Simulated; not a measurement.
# Te2O: one candidate of a structure search

Where does this trial cell of Te2O go when cell and atoms are let free?

Program: an electronic-structure code. Level of theory: DFT PBE, scalar-relativistic, plane waves, PAW. These are calculated values, not measurements.

### 1 The structure to begin with

It takes space group P6/mmm (No. 191, hexagonal). Conventional cell: a = 5.054 Å, b = 5.054 Å, c = 3.511 Å, α = 90.00°, β = 90.00°, γ = 120.00°. Around Te (site symmetry -6m2) lie 3 Te at 2.92 Å. O (site symmetry 6/mmm) has 12 Te at 3.41 Å and 2 O at 3.51 Å as nearest neighbours.

Structure file:

```cif
data_structure
_symmetry_space_group_name_H-M 'P6/mmm'
_symmetry_Int_Tables_number 191
_cell_length_a 5.0543
_cell_length_b 5.0543
_cell_length_c 3.5110
_cell_angle_alpha 90.000
_cell_angle_beta 90.000
_cell_angle_gamma 120.000
_cell_volume 77.68
loop_
_atom_site_label
_atom_site_type_symbol
_atom_site_symmetry_multiplicity
_atom_site_Wyckoff_symbol
_atom_site_fract_x
_atom_site_fract_y
_atom_site_fract_z
_atom_site_occupancy
Te1 Te 2 d 0.33333 0.66667 0.50000 1
O1 O 1 a 0.00000 0.00000 0.00000 1
```

The cell is invented: species swapped into a database cell of SmCd2 (P6/mmm, No. 191), with O on the Sm sites and Te on the Cd sites. Its size is a rough estimate.

### 2 A first look at the guess

The input, input.yaml:

```yaml
crystal:
  lattice:
    - [5.05430405, 0.0, 0.0]
    - [-2.52715202, 4.37715571, 0.0]
    - [0.0, 0.0, 3.51101721]
  atoms:
    - { symbol: Te, position: [0.33333333, 0.66666667, 0.5] }
    - { symbol: Te, position: [0.66666667, 0.33333333, 0.5] }
    - { symbol: O, position: [0.0, 0.0, 0.0] }
basis:
  ecutwfc: 420
kpoints:
  mp_grid: { grid: [6, 6, 6] }
hamiltonian:
  xc: pbe
scf:
  occupations: { method: gaussian, width: 0.1 }
  lower_state_search: "off"
output:
  forces: true
  stress: true
  eigenvalues: true
```

Launch:

```bash
> dft run input.yaml --threads 1 --pin off --max-ram 2560MiB --backend cpu --events-out ev --progress --plain --runs-dir out
```

What it wrote, shortened:

```text
[...]
SCF converged after 7 iterations
Free energy (F): -14522.621216 eV
[...]
E sigma→0 (E₀):  -14522.609392 eV
Entropy (-TS):   -0.023648 eV (-7.883 meV/atom)
Fermi energy:    7.406251 eV
[...]
--- Forces (eV/Å), atoms counted from 1 ---
  atom   1  Te    -0.00000000    -0.00000000     0.00000000
  atom   2  Te     0.00000000     0.00000000    -0.00000000
  atom   3  O      0.00000000    -0.00000000     0.00000000
[...]
--- Stress (GPa, compression-positive) ---
       -4.539622      -0.000000      -0.000000
       -0.000000      -4.539622      -0.000000
       -0.000000      -0.000000      -8.904137
  P = ⅓ Tr σ = -5.9945 GPa (-59.945 kbar)
--- Band table (eV; the first three rows and the last of 28) ---
  k-point 0: bands = ["-30.2229", "-30.2229", "-30.1660", "-30.1660", "-30.1182", "-30.1156", "-30.1156", "-30.0854", "-30.0854", "-30.0535", "-8.0001", "-5.7210", "-1.6569", "3.1576", "3.1576", "5.6083", "5.6083", "6.4528", "8.0458", "9.2121", "9.2121", "10.3446", "12.9189"]
[...]
```

Wall time 5.7 s (1 thread of Intel Xeon at 2.50GHz (Skylake/Cascade Lake), shared host); peak memory 0.37 GiB.

Read-out: pressure -6.0 GPa, largest force 0.00 eV/Å, gap on this mesh none (metal). A guess like this is first relaxed loosely on the coarse mesh.

### 3 Rough relaxation on the coarse mesh

Changes to input.yaml since step 2:

```diff
@@ -22 +22,6 @@
   eigenvalues: true
+relax:
+  adjacent_minimum: "off"
+  f_tol: 0.04
+  max_steps: 70
+  cell: { stress_tol: 0.4 }
```

Launch:

```bash
> dft run input.yaml --threads 1 --pin off --max-ram 2560MiB --backend cpu --events-out ev --progress --plain --runs-dir out
```

What it wrote:

```text
Warning: RAYON_NUM_THREADS=1 ignored (pool sized by the plan → 1); use --threads N
Engine: dft, x86_64-unknown-linux-gnu
Pseudopotentials: kind: paw
Pseudopotential: Te, paw, valence charge 16, recommended cutoff 420 eV (normal), Te.paw
Pseudopotential: O, paw, valence charge 6, recommended cutoff 420 eV (normal), O.paw
Functional definition: PBE
  parameter kappa = 0.804
  parameter beta = 0.06672455060314922
  exchange = pbe_x(kappa = kappa, mu = beta*pi^2/3)
  correlation = pbe_c(beta = beta)
Crystal: 3 atoms, lattice volume = 77.676 Å³
Basis set: ecut = 420 eV, 1529 PW (Γ), exchange–correlation on 72×72×48 points (8 copies of the dense FFT grid, shifted against one another)
Bands: 23, of which v1, the nominal top of the filled ones, is band 19 counted from 1 (18 counted from 0)
Symmetry: 24 space group operations
Space group: P6/mmm (ITA 191), of the structure as read, at distance tolerance 4.3e-5 Å
k-points: 28 of 216
Non-local potential: Te, projectors of the file, l = 0: 2, l = 1: 2, l = 2: 2, l = 3: 2
Non-local potential: O, projectors of the file, l = 0: 2, l = 1: 2, l = 2: 1
PAW form: soft (Blöchl's): semilocal exchange-correlation on the pseudo side does not see the compensation charge
PAW one-centre angular grid: Te, 590 points (default); XC on 64 Gauss nodes
PAW one-centre angular grid: O, 110 points (default); XC on 64 Gauss nodes
Initial density: superposition of atomic densities (neutral atoms: chi_scale 0, normalization atom), corrected by the library's trained network
Initial wavefunctions: pseudopotential atomic-orbital guess
Functional: x = pbe(κ = 0.804, μ = 0.2195149727645171), c = pbe(β = 0.06672455060314922)
SCF iter   1: F=—  HF=-14522.650377 eV  |F-HF|=—  |Δ(HF+E_count)|=         —  Δρ=1.74e-2  dr2=3.48e-1  ethr=1.77e-3  ⟨swp⟩=6.7  Hψ=3093  notcnv=0
preconditioner: auto → Kerker (q_TF=auto, 2.422 Å⁻¹)  [metal: Δε(μ)=0.058 eV  Ē_g=8.312 eV  σ=0.100 eV  W_gap=0.31  n_scr=20 (ndim 8)  ℏωp=17.9 eV  f_vac=0.000  D(μ)=3.93/eV (n_scr^D=32)]
SCF iter   2: F=—  HF=-14522.626785 eV  |F-HF|=—  |Δ(HF+E_count)|=   2.36e-2  Δρ=7.05e-3  dr2=7.22e-2  ethr=9.17e-4  ⟨swp⟩=1.1  Hψ=872  notcnv=0
SCF iter   3: F=—  HF=-14522.621318 eV  |F-HF|=—  |Δ(HF+E_count)|=   5.47e-3  Δρ=1.01e-3  dr2=4.66e-4  ethr=1.90e-4  ⟨swp⟩=1.0  Hψ=638  notcnv=0
SCF iter   4: F=—  HF=-14522.621263 eV  |F-HF|=—  |Δ(HF+E_count)|=   5.52e-5  Δρ=3.05e-4  dr2=1.65e-4  ethr=1.23e-6  ⟨swp⟩=2.0  Hψ=1172  notcnv=0
SCF iter   5: F=—  HF=-14522.621245 eV  |F-HF|=—  |Δ(HF+E_count)|=   1.83e-5  Δρ=1.30e-4  dr2=1.84e-5  ethr=4.34e-7  ⟨swp⟩=2.4  Hψ=901  notcnv=0
SCF iter   6: F=—  HF=-14522.621216 eV  |F-HF|=—  |Δ(HF+E_count)|=   2.88e-5  Δρ=4.22e-5  dr2=2.30e-6  ethr=4.85e-8  ⟨swp⟩=2.5  Hψ=1128  notcnv=0
SCF iter   7: F=-14522.621216 eV  HF=-14522.621216 eV  |F-HF|=2.37e-8  |Δ(HF+E_count)|=   8.51e-8  Δρ=9.09e-6  dr2=9.22e-8  ethr=2.63e-10  ⟨swp⟩=4.1  Hψ=2761  notcnv=0
SCF 1 converged in 7 iterations: F = -14522.621216 eV  dr2 = 9.22e-8
relax step   1: F+E_penalty+E_count = -14522.62121581 eV  Δ(F+E_penalty+E_count) = +0.000e0 eV  max|allowed force component| = 3.547e-17 eV/Å  Δτ_max = 0.0000 Å  P = -5.994 GPa  Ω = 77.676 Å³  (7 SCF iters, dr2 threshold 1.00e-7 eV, accepted)
Crystal: 3 atoms, lattice volume = 70.842 Å³
Basis set: ecut = 420 eV, 1385 PW (Γ), exchange–correlation on 72×72×48 points (8 copies of the dense FFT grid, shifted against one another)
Initial density: handed on by an earlier stage of this run
Initial wavefunctions: those handed on with the density
iter 1 solved again at ethr=1.13e-5 eV; its pass at ethr=3.10e-3 eV (dr2=4.31e-3 eV) is discarded
SCF iter   1: F=—  HF=-14522.873877 eV  |F-HF|=—  |Δ(HF+E_count)|=         —  Δρ=2.59e-3  dr2=4.25e-3  ethr=1.13e-5  ⟨swp⟩=2.2  Hψ=3930  notcnv=0
preconditioner: auto → Kerker (q_TF=auto, 2.459 Å⁻¹)  [metal: Δε(μ)=0.059 eV  Ē_g=8.618 eV  σ=0.100 eV  W_gap=0.31  n_scr=20 (ndim 8)  ℏωp=18.7 eV  f_vac=0.000  D(μ)=3.59/eV (n_scr^D=32)]
SCF iter   2: F=—  HF=-14522.874280 eV  |F-HF|=—  |Δ(HF+E_count)|=   4.03e-4  Δρ=1.56e-3  dr2=1.66e-3  ethr=1.12e-5  ⟨swp⟩=1.0  Hψ=644  notcnv=0
SCF iter   3: F=—  HF=-14522.874667 eV  |F-HF|=—  |Δ(HF+E_count)|=   3.87e-4  Δρ=2.42e-4  dr2=3.13e-5  ethr=4.38e-6  ⟨swp⟩=1.8  Hψ=694  notcnv=0
SCF iter   4: F=—  HF=-14522.874666 eV  |F-HF|=—  |Δ(HF+E_count)|=   8.08e-7  Δρ=5.68e-5  dr2=2.21e-6  ethr=8.24e-8  ⟨swp⟩=2.1  Hψ=851  notcnv=0
iter 5 did not close the SCF: its close was put off for the readings that it lacked (scf_convergence_deferred on its scf_iter line)
SCF iter   5: F=-14522.874668 eV  HF=-14522.874668 eV  |F-HF|=1.17e-7  |Δ(HF+E_count)|=   2.17e-6  Δρ=1.79e-5  dr2=2.67e-7  ethr=5.82e-9  ⟨swp⟩=2.0  Hψ=877  notcnv=0
SCF iter   6: F=-14522.874668 eV  HF=-14522.874668 eV  |F-HF|=8.17e-10  |Δ(HF+E_count)|=   1.69e-7  Δρ=5.15e-6  dr2=2.20e-8  ethr=7.03e-10  ⟨swp⟩=2.7  Hψ=2495  notcnv=0
SCF 2 converged in 6 iterations: F = -14522.874668 eV  dr2 = 2.20e-8
relax step   2: F+E_penalty+E_count = -14522.87466832 eV  Δ(F+E_penalty+E_count) = -2.535e-1 eV  max|allowed force component| = 9.406e-17 eV/Å  Δτ_max = 0.0000 Å  P = -3.152 GPa  Ω = 70.842 Å³  energy of the carried Pulay correction = +7.586e-3 eV  (6 SCF iters, dr2 threshold 3.00e-7 eV, accepted)
Crystal: 3 atoms, lattice volume = 66.682 Å³
Basis set: ecut = 420 eV, 1337 PW (Γ), exchange–correlation on 72×72×48 points (8 copies of the dense FFT grid, shifted against one another)
iter 1 solved again at ethr=2.69e-5 eV; its pass at ethr=3.10e-3 eV (dr2=1.02e-2 eV) is discarded
SCF iter   1: F=—  HF=-14522.975242 eV  |F-HF|=—  |Δ(HF+E_count)|=         —  Δρ=4.22e-3  dr2=9.91e-3  ethr=2.69e-5  ⟨swp⟩=2.0  Hψ=3777  notcnv=0
preconditioner: auto → Kerker (q_TF=auto, 2.484 Å⁻¹)  [metal: Δε(μ)=0.077 eV  Ē_g=8.837 eV  σ=0.100 eV  W_gap=0.40  n_scr=20 (ndim 8)  ℏωp=19.3 eV  f_vac=0.000  D(μ)=3.63/eV (n_scr^D=32)]
SCF iter   2: F=—  HF=-14522.974787 eV  |F-HF|=—  |Δ(HF+E_count)|=   4.55e-4  Δρ=1.65e-3  dr2=2.01e-3  ethr=2.61e-5  ⟨swp⟩=1.0  Hψ=644  notcnv=0
SCF iter   3: F=—  HF=-14522.974925 eV  |F-HF|=—  |Δ(HF+E_count)|=   1.38e-4  Δρ=5.11e-4  dr2=1.78e-4  ethr=5.28e-6  ⟨swp⟩=1.0  Hψ=644  notcnv=0
SCF iter   4: F=—  HF=-14522.974982 eV  |F-HF|=—  |Δ(HF+E_count)|=   5.67e-5  Δρ=1.08e-4  dr2=8.98e-6  ethr=4.67e-7  ⟨swp⟩=2.0  Hψ=773  notcnv=0
SCF iter   5: F=—  HF=-14522.974984 eV  |F-HF|=—  |Δ(HF+E_count)|=   2.81e-6  Δρ=2.31e-5  dr2=4.41e-7  ethr=2.36e-8  ⟨swp⟩=2.0  Hψ=831  notcnv=0
SCF iter   6: F=-14522.974985 eV  HF=-14522.974985 eV  |F-HF|=1.96e-9  |Δ(HF+E_count)|=   1.49e-7  Δρ=5.97e-6  dr2=3.66e-8  ethr=7.89e-10  ⟨swp⟩=6.2  Hψ=2687  notcnv=0
SCF 3 converged in 6 iterations: F = -14522.974985 eV  dr2 = 3.66e-8
relax step   3: F+E_penalty+E_count = -14522.97498464 eV  Δ(F+E_penalty+E_count) = -1.003e-1 eV  max|allowed force component| = 5.551e-17 eV/Å  Δτ_max = 0.0000 Å  P = -0.648 GPa  Ω = 66.682 Å³  energy of the carried Pulay correction = +1.254e-2 eV  (6 SCF iters, dr2 threshold 3.00e-7 eV, accepted)
Crystal: 3 atoms, lattice volume = 65.723 Å³
Basis set: ecut = 420 eV, 1301 PW (Γ), exchange–correlation on 72×72×48 points (8 copies of the dense FFT grid, shifted against one another)
iter 1 solved again at ethr=3.61e-6 eV; its pass at ethr=3.10e-3 eV (dr2=1.37e-3 eV) is discarded
SCF iter   1: F=—  HF=-14522.978026 eV  |F-HF|=—  |Δ(HF+E_count)|=         —  Δρ=1.28e-3  dr2=1.16e-3  ethr=3.61e-6  ⟨swp⟩=2.0  Hψ=3893  notcnv=0
preconditioner: auto → Kerker (q_TF=auto, 2.490 Å⁻¹)  [metal: Δε(μ)=0.071 eV  Ē_g=8.906 eV  σ=0.100 eV  W_gap=0.37  n_scr=20 (ndim 8)  ℏωp=19.4 eV  f_vac=0.000  D(μ)=3.59/eV (n_scr^D=32)]
SCF iter   2: F=—  HF=-14522.977950 eV  |F-HF|=—  |Δ(HF+E_count)|=   7.57e-5  Δρ=4.90e-4  dr2=2.49e-4  ethr=3.05e-6  ⟨swp⟩=1.0  Hψ=644  notcnv=0
SCF iter   3: F=—  HF=-14522.977947 eV  |F-HF|=—  |Δ(HF+E_count)|=   3.76e-6  Δρ=1.40e-4  dr2=1.73e-5  ethr=6.55e-7  ⟨swp⟩=1.1  Hψ=646  notcnv=0
SCF iter   4: F=—  HF=-14522.977947 eV  |F-HF|=—  |Δ(HF+E_count)|=   3.75e-7  Δρ=3.14e-5  dr2=6.76e-7  ethr=4.55e-8  ⟨swp⟩=2.3  Hψ=811  notcnv=0
iter 5 did not close the SCF: its close was put off for the readings that it lacked (scf_convergence_deferred on its scf_iter line)
SCF iter   5: F=-14522.977947 eV  HF=-14522.977947 eV  |F-HF|=1.12e-8  |Δ(HF+E_count)|=   1.54e-7  Δρ=5.14e-6  dr2=1.29e-8  ethr=1.78e-9  ⟨swp⟩=2.0  Hψ=882  notcnv=0
SCF iter   6: F=-14522.977947 eV  HF=-14522.977947 eV  |F-HF|=3.06e-10  |Δ(HF+E_count)|=   1.36e-8  Δρ=1.05e-6  dr2=6.22e-10  ethr=3.38e-11  ⟨swp⟩=2.3  Hψ=2216  notcnv=0
SCF 4 converged in 6 iterations: F = -14522.977947 eV  dr2 = 6.22e-10
relax step   4: F+E_penalty+E_count = -14522.97794718 eV  Δ(F+E_penalty+E_count) = -2.963e-3 eV  max|allowed force component| = 3.547e-17 eV/Å  Δτ_max = 0.0000 Å  P = +0.224 GPa  Ω = 65.723 Å³  energy of the carried Pulay correction = +1.372e-2 eV  (6 SCF iters, dr2 threshold 3.00e-7 eV, accepted)
Crystal: 3 atoms, lattice volume = 65.974 Å³
iter 1 solved again at ethr=3.12e-7 eV; its pass at ethr=3.10e-3 eV (dr2=1.18e-4 eV) is discarded
SCF iter   1: F=—  HF=-14522.977900 eV  |F-HF|=—  |Δ(HF+E_count)|=         —  Δρ=3.67e-4  dr2=9.76e-5  ethr=3.12e-7  ⟨swp⟩=2.6  Hψ=3502  notcnv=0
preconditioner: auto → Kerker (q_TF=auto, 2.489 Å⁻¹)  [metal: Δε(μ)=0.085 eV  Ē_g=8.893 eV  σ=0.100 eV  W_gap=0.45  n_scr=20 (ndim 8)  ℏωp=19.4 eV  f_vac=0.000  D(μ)=3.45/eV (n_scr^D=32)]
SCF iter   2: F=—  HF=-14522.977902 eV  |F-HF|=—  |Δ(HF+E_count)|=   1.84e-6  Δρ=1.38e-4  dr2=2.07e-5  ethr=2.57e-7  ⟨swp⟩=1.0  Hψ=644  notcnv=0
SCF iter   3: F=—  HF=-14522.977901 eV  |F-HF|=—  |Δ(HF+E_count)|=   1.02e-6  Δρ=3.89e-5  dr2=1.40e-6  ethr=5.45e-8  ⟨swp⟩=1.1  Hψ=646  notcnv=0
iter 4 did not close the SCF: its close was put off for the readings that it lacked (scf_convergence_deferred on its scf_iter line)
SCF iter   4: F=-14522.977901 eV  HF=-14522.977901 eV  |F-HF|=3.96e-9  |Δ(HF+E_count)|=   4.06e-8  Δρ=8.92e-6  dr2=5.79e-8  ethr=3.67e-9  ⟨swp⟩=2.0  Hψ=800  notcnv=0
iter 5 did not close the SCF: its close was put off for the readings that it lacked (scf_convergence_deferred on its scf_iter line)
SCF iter   5: F=-14522.977901 eV  HF=-14522.977901 eV  |F-HF|=7.48e-10  |Δ(HF+E_count)|=   4.10e-9  Δρ=1.51e-6  dr2=7.89e-10  ethr=1.52e-10  ⟨swp⟩=2.0  Hψ=887  notcnv=0
SCF iter   6: F=-14522.977901 eV  HF=-14522.977901 eV  |F-HF|=1.46e-11  |Δ(HF+E_count)|=  7.59e-10  Δρ=3.96e-7  dr2=9.90e-11  ethr=2.08e-12  ⟨swp⟩=1.4  Hψ=1995  notcnv=0
SCF 5 converged in 6 iterations: F = -14522.977901 eV  dr2 = 9.90e-11
relax step   5: F+E_penalty+E_count = -14522.97790056 eV  Δ(F+E_penalty+E_count) = +4.662e-5 eV  max|allowed force component| = 4.163e-17 eV/Å  Δτ_max = 0.0000 Å  P = -0.013 GPa  Ω = 65.974 Å³  energy of the carried Pulay correction = +1.341e-2 eV  (6 SCF iters, dr2 threshold 3.00e-7 eV, accepted)
Initial wavefunctions: pseudopotential atomic-orbital guess (no wavefunctions were taken with the density)
iter 1 solved again at ethr=4.50e-7 eV; its pass at ethr=3.10e-3 eV (dr2=1.71e-4 eV) is discarded
SCF iter   1: F=—  HF=-14522.971831 eV  |F-HF|=—  |Δ(HF+E_count)|=         —  Δρ=4.03e-4  dr2=2.05e-5  ethr=4.50e-7  ⟨swp⟩=3.1  Hψ=4720  notcnv=0
preconditioner: auto → Kerker (q_TF=auto, 2.489 Å⁻¹)  [metal: Δε(μ)=0.082 eV  Ē_g=8.892 eV  σ=0.100 eV  W_gap=0.43  n_scr=20 (ndim 8)  ℏωp=19.4 eV  f_vac=0.000  D(μ)=3.48/eV (n_scr^D=32)]
SCF iter   2: F=—  HF=-14522.971861 eV  |F-HF|=—  |Δ(HF+E_count)|=   2.94e-5  Δρ=1.97e-4  dr2=3.30e-6  ethr=5.40e-8  ⟨swp⟩=2.0  Hψ=892  notcnv=0
SCF iter   3: F=—  HF=-14522.971873 eV  |F-HF|=—  |Δ(HF+E_count)|=   1.19e-5  Δρ=2.82e-5  dr2=1.70e-7  ethr=8.69e-9  ⟨swp⟩=2.0  Hψ=898  notcnv=0
SCF iter   4: F=—  HF=-14522.971873 eV  |F-HF|=—  |Δ(HF+E_count)|=   2.23e-7  Δρ=3.65e-6  dr2=3.08e-9  ethr=4.48e-10  ⟨swp⟩=2.0  Hψ=897  notcnv=0
iter 5 did not close the SCF: its close was put off for the readings that it lacked (scf_convergence_deferred on its scf_iter line)
SCF iter   5: F=-14522.971873 eV  HF=-14522.971873 eV  |F-HF|=5.02e-10  |Δ(HF+E_count)|=  1.04e-10  Δρ=8.20e-7  dr2=9.92e-10  ethr=8.12e-12  ⟨swp⟩=2.8  Hψ=1163  notcnv=0
SCF iter   6: F=-14522.971873 eV  HF=-14522.971873 eV  |F-HF|=3.82e-11  |Δ(HF+E_count)|=  4.73e-11  Δρ=3.63e-7  dr2=1.18e-10  ethr=2.61e-12  ⟨swp⟩=3.0  Hψ=2132  notcnv=0
SCF 6 converged in 6 iterations: F = -14522.971873 eV  dr2 = 1.18e-10
relax step   6: F+E_penalty+E_count = -14522.97187289 eV  Δ(F+E_penalty+E_count) = +6.028e-3 eV  max|allowed force component| = 2.776e-17 eV/Å  Δτ_max = 0.0000 Å  P = -0.163 GPa  Ω = 65.974 Å³  stress off target by 1.80e-1 GPa  SCF on the basis re-selected at this cell (its energy is not comparable with the rows above)  (6 SCF iters)
basis re-selected at this cell: Δ(F+E_penalty+E_count) = +6.028e-3 eV, ΔP = -0.150 GPa vs the last step (what re-selecting the basis moved, of the pressure what is left beyond the Pulay correction that the steps carried, after the strain that the cell walked since its last selection, with what the two solves' SCF thresholds leave and, on support functions, any second-order correction that the steps lacked; it is no measure of the basis error at this ecutwfc). This SCF's stress stands 1.80e-1 GPa from its target on what of the cell is left free (relax.cell.stress_tol is 4.00e-1 GPa) and its largest allowed force component is 2.78e-17 eV/Å (relax.f_tol is 4.00e-2 eV/Å): within both
SCF converged after 6 iterations
Free energy (F): -14522.971873 eV
Harris-Foulkes:  -14522.971873 eV  (|F-HF|=3.82e-11)
Internal energy: -14522.954500 eV  (E = F + TS)
E sigma→0 (E₀):  -14522.963187 eV
Entropy (-TS):   -0.017373 eV (-5.791 meV/atom)
Fermi energy:    9.876198 eV
--- Per-component energies (eV) ---
  E_band       = -486.190845
  E_kinetic    = 529.189682
  E_local      = -2442.173963  (includes V_loc(G=0)·N_el)
  E_nonlocal   = -572.768193
  E_hartree    = 1545.641438
  E_xc         = -320.470839
  E_vxc        = -299.751840  (∫ρ·V_xc dr)
  E_paw        = -9480.157378  (= ΣΔE_a)
  E_vpaw       = -791.970919  (= ΣTr[D̂ρ^β])
  E_aug_tail   = 0.001908  (compensation charges beyond the density's cutoff)
  E_ewald      = -3782.217156
  E_smearing   = -0.017373  (= −TS)
  E_closure    = -0.000000  (closes the sum)
  Σ components = -14522.971873   (vs F -14522.971873, Δ=0.00e0)
--- Forces (eV/Å), atoms counted from 1 ---
  atom   1  Te     0.00000000    -0.00000000    -0.00000000
  atom   2  Te    -0.00000000     0.00000000     0.00000000
  atom   3  O      0.00000000    -0.00000000     0.00000000
  max |Σ_I F_I| component: 1.39e-17 eV/Å
--- Stress (GPa, compression-positive) ---
       -0.154246      -0.000000       0.000000
       -0.000000      -0.154246      -0.000000
        0.000000      -0.000000      -0.180434
  P = ⅓ Tr σ = -0.1630 GPa (-1.630 kbar)
--- Band table (eV; the first three rows and the last of 28) ---
  k-point 0: bands = ["-27.9541", "-27.9541", "-27.9061", "-27.8799", "-27.8799", "-27.8567", "-27.8567", "-27.8220", "-27.8167", "-27.8167", "-6.0647", "-3.9443", "0.2989", "4.8565", "4.8565", "7.3280", "7.3280", "9.4367", "11.4211", "11.9792", "11.9792", "14.5244", "15.9996"]
  k-point 1: bands = ["-27.9537", "-27.9537", "-27.8890", "-27.8795", "-27.8795", "-27.8618", "-27.8618", "-27.8210", "-27.8210", "-27.8042", "-5.9040", "-3.7577", "0.6531", "5.1409", "5.1409", "7.6078", "7.6078", "7.9259", "9.9429", "11.8535", "11.8535", "12.1819", "18.3273"]
  k-point 2: bands = ["-27.9528", "-27.9528", "-27.8787", "-27.8787", "-27.8720", "-27.8720", "-27.8549", "-27.8296", "-27.8296", "-27.7687", "-5.5842", "-3.2393", "1.6027", "5.0863", "5.8161", "5.8161", "8.3262", "8.3262", "8.8985", "8.9419", "11.4067", "11.4067", "15.5516"]
  k-point 27: bands = ["-27.9966", "-27.9320", "-27.9320", "-27.8816", "-27.8556", "-27.8556", "-27.8329", "-27.8295", "-27.7774", "-27.7774", "-5.3927", "-1.0734", "-1.0734", "4.7570", "4.7994", "4.7994", "9.0605", "9.4643", "9.4643", "10.2079", "10.2079", "13.7003", "15.0814"]
--- Relaxed structure (5 steps of the walk, 5 accepted, 1 SCFs on fresh bases) ---
  F+E_penalty+E_count = -14522.97187289 eV   max|allowed force component| = 2.776e-17 eV/Å   (the final SCF, on the basis selected at the relaxed cell)
  cell:  # Å, volume = 65.9735 Å³
    - [4.920772269021696, -2.8104850314428283e-9, 6.962950435606128e-27]
    - [-2.4603861320768963, 4.261513792616024, -1.0557860225702934e-17]
    - [2.1461008356240603e-34, -8.468702375449086e-18, 3.1461005112432328]
  atoms:
    - { symbol: Te, position: [0.3333333333333333, 0.6666666666666666, 0.5] }
    - { symbol: Te, position: [0.6666666666666666, 0.3333333333333333, 0.5] }
    - { symbol: O, position: [1.370756707083004e-35, 7.822146810530245e-35, 3.7092061506874214e-68] }
```

Run time: 37 s. Hardware: 1 thread of Intel Xeon at 2.50GHz (Skylake/Cascade Lake), shared host; peak memory 0.38 GiB.

Relaxation path:

```csv
step,energy from step 1 (eV/cell),largest force component (eV/Å),pressure (GPa),volume (Å³)
1,0.0000,0.0000,-5.99,77.68
2,-0.2535,0.0000,-3.15,70.84
3,-0.3538,0.0000,-0.65,66.68
4,-0.3567,0.0000,0.22,65.72
5,-0.3567,0.0000,-0.01,65.97
6,-0.3507,0.0000,-0.16,65.97
```

Step 1 is the start. Step 6 repeats the geometry before it on a plane-wave basis chosen anew for that cell, so its energy need not be comparable with the rows above.

|  | before | after | change |
| --- | --- | --- | --- |
| a (Å) | 5.054 | 4.921 | -2.6 % |
| b (Å) | 5.054 | 4.921 | -2.6 % |
| c (Å) | 3.511 | 3.146 | -10.4 % |
| volume (Å³/atom) | 25.89 | 21.99 | -15.1 % |
| shortest distance (Å) | 2.918 | 2.841 | -2.6 % |
| space group (0.01 Å) | P6/mmm | P6/mmm | same |

The run keeps the 24 symmetry operations of the start, so it could not have lowered the symmetry.

(Continued in part 2 of 2.)
